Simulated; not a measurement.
# CH₂O with SiH₃F: superposition error and deformation, part 3 of 3

Gaussian basis.

### Step 25. B97M-V/def2-TZVPPD

The inputs:

free-a/in.yaml

```yaml
crystal:
  periodic: [false, false, false]
  atoms:
    - {symbol: C, position_ang: [-0.102770, -0.251277, -2.032543]}
    - {symbol: O, position_ang: [0.216483, 0.685826, -1.362564]}
    - {symbol: H, position_ang: [-0.098307, -0.210631, -3.140570]}
    - {symbol: H, position_ang: [-0.421275, -1.213773, -1.583578]}
basis:
  gaussian: {orbitals: "def2-TZVPPD.json"}
hamiltonian: {xc: {name: B97M-V}}
```

free-b/in.yaml

```yaml
crystal:
  periodic: [false, false, false]
  atoms:
    - {symbol: Si, position_ang: [0.093126, 0.231647, 1.642823]}
    - {symbol: F, position_ang: [-0.379435, -1.100556, 0.893424]}
    - {symbol: H, position_ang: [0.028624, -0.007951, 3.103578]}
    - {symbol: H, position_ang: [-0.818704, 1.333098, 1.254539]}
    - {symbol: H, position_ang: [1.482257, 0.533517, 1.224992]}
basis:
  gaussian: {orbitals: "def2-TZVPPD.json"}
hamiltonian: {xc: {name: B97M-V}}
```

The same command starts each run, in its folder.

Run with:

```sh
dft run in.yaml --threads 4 --pin off --events-out ev --progress --plain --max-ram 9574MiB
```

Output in free-a, cut to the lines that bear on the results:

```text
Functional definition: B97M-V
  name "B97M-V"
  cite "Mardirossian & Head-Gordon, J. Chem. Phys. 142, 074111 (2015) doi:10.1063/1.4907719"
  cite "Becke, J. Chem. Phys. 107, 8554 (1997) doi:10.1063/1.475007"
  cite "Vydrov & Van Voorhis, J. Chem. Phys. 133, 244103 (2010) doi:10.1063/1.3521275"
  # Of w^i u^j: cxij and so on, Table III.
[...]
  gx(w, u) = cx00 + cx01*u + cx02*u^2 + (cx10 + cx11*u)*w
[...]
  gos(w, u) = cos00 + cos01*u + cos03*u^3 + cos10*w + cos32*w^3*u^2
[...]
      + integral(e_c_pw_mod_opposite_spin*gos(b97_w_opposite, b97_u_opposite)) + vv10(b, c)
476 factors; their error is unknown
[...]
mean field -3116.42754423 eV, -114.5265998601 hartree, gradient 3.6e-5 eV, S^2 0.000000; 0 other end points of the search recorded, 0 dependent functions left out
reference -3116.42759862 eV, -114.5266018588 hartree; 8, 8 occupied and 103, 103 virtual orbitals, 476 factors
Total energy: -3116.42759862 eV, -114.5266018588 hartree
```

free-b printed, cut to the lines that bear on the results:

```text
[... 5 set-up lines as earlier in the session ...]
  # Of w^i u^j: cxij and so on, Table III.
[...]
  gx(w, u) = cx00 + cx01*u + cx02*u^2 + (cx10 + cx11*u)*w
[...]
  gos(w, u) = cos00 + cos01*u + cos03*u^3 + cos10*w + cos32*w^3*u^2
[...]
      + integral(e_c_pw_mod_opposite_spin*gos(b97_w_opposite, b97_u_opposite)) + vv10(b, c)
679 factors; their error is unknown
[...]
mean field -10643.22188151 eV, -391.1311899107 hartree, gradient 7.0e-5 eV, S^2 0.000000; 0 other end points of the search recorded, 0 dependent functions left out
reference -10643.22194361 eV, -391.1311921927 hartree; 13, 13 occupied and 126, 126 virtual orbitals, 679 factors
Total energy: -10643.22194361 eV, -391.1311921927 hartree
```

They took 1.1 s (free-a), 1.9 s (free-b) on 4 threads of Arm Neoverse V2, shared host.

### Step 26. HSE06-D4/def2-TZVPPD

The same edit goes into each in.yaml of step 25 (free-a, free-b):

```diff
-hamiltonian: {xc: {name: B97M-V}}
+hamiltonian: {xc: hse06, dispersion: d4}
```

One command serves all of them, each in its own folder.

Run with:

```sh
dft run in.yaml --threads 4 --pin off --events-out ev --progress --plain --max-ram 9574MiB
```

Log of free-a, cut to the lines that bear on the results:

```text
[... 6 set-up lines as earlier in the session ...]
[...]
476 factors; their error is unknown
48 factors; integrals over basis functions are off by at most 7.7e-6 eV
[...]
mean field -3113.37744165 eV, -114.4145106577 hartree, gradient 3.1e-5 eV, S^2 0.000000; 0 other end points of the search recorded, 0 dependent functions left out
reference -3113.37748084 eV, -114.4145120978 hartree; 8, 8 occupied and 103, 103 virtual orbitals, 476 factors
Total energy: -3113.39529666 eV, -114.4151668172 hartree
```

free-b printed, cut to the lines that bear on the results:

```text
[... 6 set-up lines as earlier in the session ...]
[...]
696 factors; their error is unknown
66 factors; integrals over basis functions are off by at most 3.4e-6 eV
[...]
mean field -10639.88692500 eV, -391.0086325195 hartree, gradient 8.7e-5 eV, S^2 0.000000; 0 other end points of the search recorded, 0 dependent functions left out
reference -10639.88696739 eV, -391.0086340772 hartree; 13, 13 occupied and 126, 126 virtual orbitals, 696 factors
Total energy: -10639.92233142 eV, -391.0099336812 hartree
```

They took 0.4 s (free-a), 0.7 s (free-b) on 4 threads of Arm Neoverse V2, shared host.

### Step 27. CCSD(T)/def2-TZVPPD

The same edit goes into each in.yaml of step 26 (free-a, free-b):

```diff
-hamiltonian: {xc: hse06, dispersion: d4}
+correlation: {method: ccsd_t}
```

The same command starts each run, in its folder.

Run with:

```sh
dft run in.yaml --threads 4 --pin off --events-out ev --progress --plain --max-ram 9574MiB
```

Output in free-a, cut to the lines that bear on the results:

```text
[... 4 set-up lines as earlier in the session ...]
[...]
655 factors; integrals over basis functions are off by at most 9.0e-4 eV
[...]
mean field -3099.87470924 eV, -113.9182943940 hartree, gradient 1.2e-6 eV, S^2 0.000000; 0 other end points of the search recorded, 0 dependent functions left out
2 core orbitals not correlated: weight in the atoms' cores, before any rotation towards them, 1.000 or more for the frozen orbitals, at most 0.000 for the correlated occupied ones
reference -3099.87470924 eV, -113.9182943940 hartree; 6, 6 occupied and 103, 103 virtual orbitals, 655 factors
second order -10.74091527 eV of doubles, -0.00000000 eV of singles
cycle   1  -10.64289782 eV  change    9.8e-2 eV  update   8.2e-2
[...]
cycle  10  -11.02346261 eV  change    3.5e-6 eV  update   4.8e-6
perturbative correction -0.44994012 eV, -0.0165349946 hartree
Total energy: -3111.34811197 eV, -114.3399341676 hartree
```

free-b printed, cut to the lines that bear on the results:

```text
[... 4 set-up lines as earlier in the session ...]
[...]
796 factors; integrals over basis functions are off by at most 1.6e-3 eV
[...]
mean field -10618.77267718 eV, -390.2326982238 hartree, gradient 1.6e-6 eV, S^2 0.000000; 0 other end points of the search recorded, 0 dependent functions left out
6 core orbitals not correlated: weight in the atoms' cores, before any rotation towards them, 1.000 or more for the frozen orbitals, at most 0.000 for the correlated occupied ones
reference -10618.77267718 eV, -390.2326982238 hartree; 7, 7 occupied and 126, 126 virtual orbitals, 796 factors
second order -10.47650990 eV of doubles, -0.00000000 eV of singles
cycle   1  -10.73963411 eV  change   -2.6e-1 eV  update   7.2e-2
[...]
cycle   9  -11.06911358 eV  change   -3.5e-6 eV  update   6.5e-6
perturbative correction -0.29294536 eV, -0.0107655433 hartree
Total energy: -10630.13473612 eV, -390.6502461884 hartree
```

Wall times: 1.4 s (free-a), 1.8 s (free-b) on 4 threads of Arm Neoverse V2, shared host; peak memory 0.56 GiB.

### Step 28. The split

```
      method  interaction with counterpoise (meV)  without  superposition error  deformation  binding energy
      PBE-D4                                 -153     -157                    4            4            -149
   revPBE-D4                                 -136     -140                    4            3            -134
     BLYP-D4                                 -144     -149                    5            2            -142
   r2SCAN-D4                                 -167     -171                    4            9            -157
      B97M-V                                 -165     -168                    4           12            -152
     PBE0-D4                                 -159     -163                    4           10            -149
    B3LYP-D4                                 -161     -165                    4            8            -153
    HSE06-D4                                 -157     -161                    4           10            -147
     wB97X-V                                 -165     -169                    4            8            -157
     wB97M-V                                 -169     -173                    4            7            -162
      B2PLYP                                 -110     -120                   10            6            -103
Hartree-Fock                                  -74      -78                    4           19             -55
         MP2                                 -137     -162                   25            4            -133
        CCSD                                 -132     -155                   24            8            -124
     CCSD(T)                                 -143     -169                   26            5            -137
```

### Step 29. What came out

The summary covers parts 1 to 3.

```
            quantity     value
interaction, CCSD(T)  -143 meV
 superposition error    26 meV
         deformation     5 meV
      binding energy  -137 meV
```

In words: In this basis the superposition error is 26 meV for CCSD(T) and 4 meV on average for the plain functionals: correlated methods borrow far more, since they need many more functions to converge. Deformation takes back 4 % of the interaction.
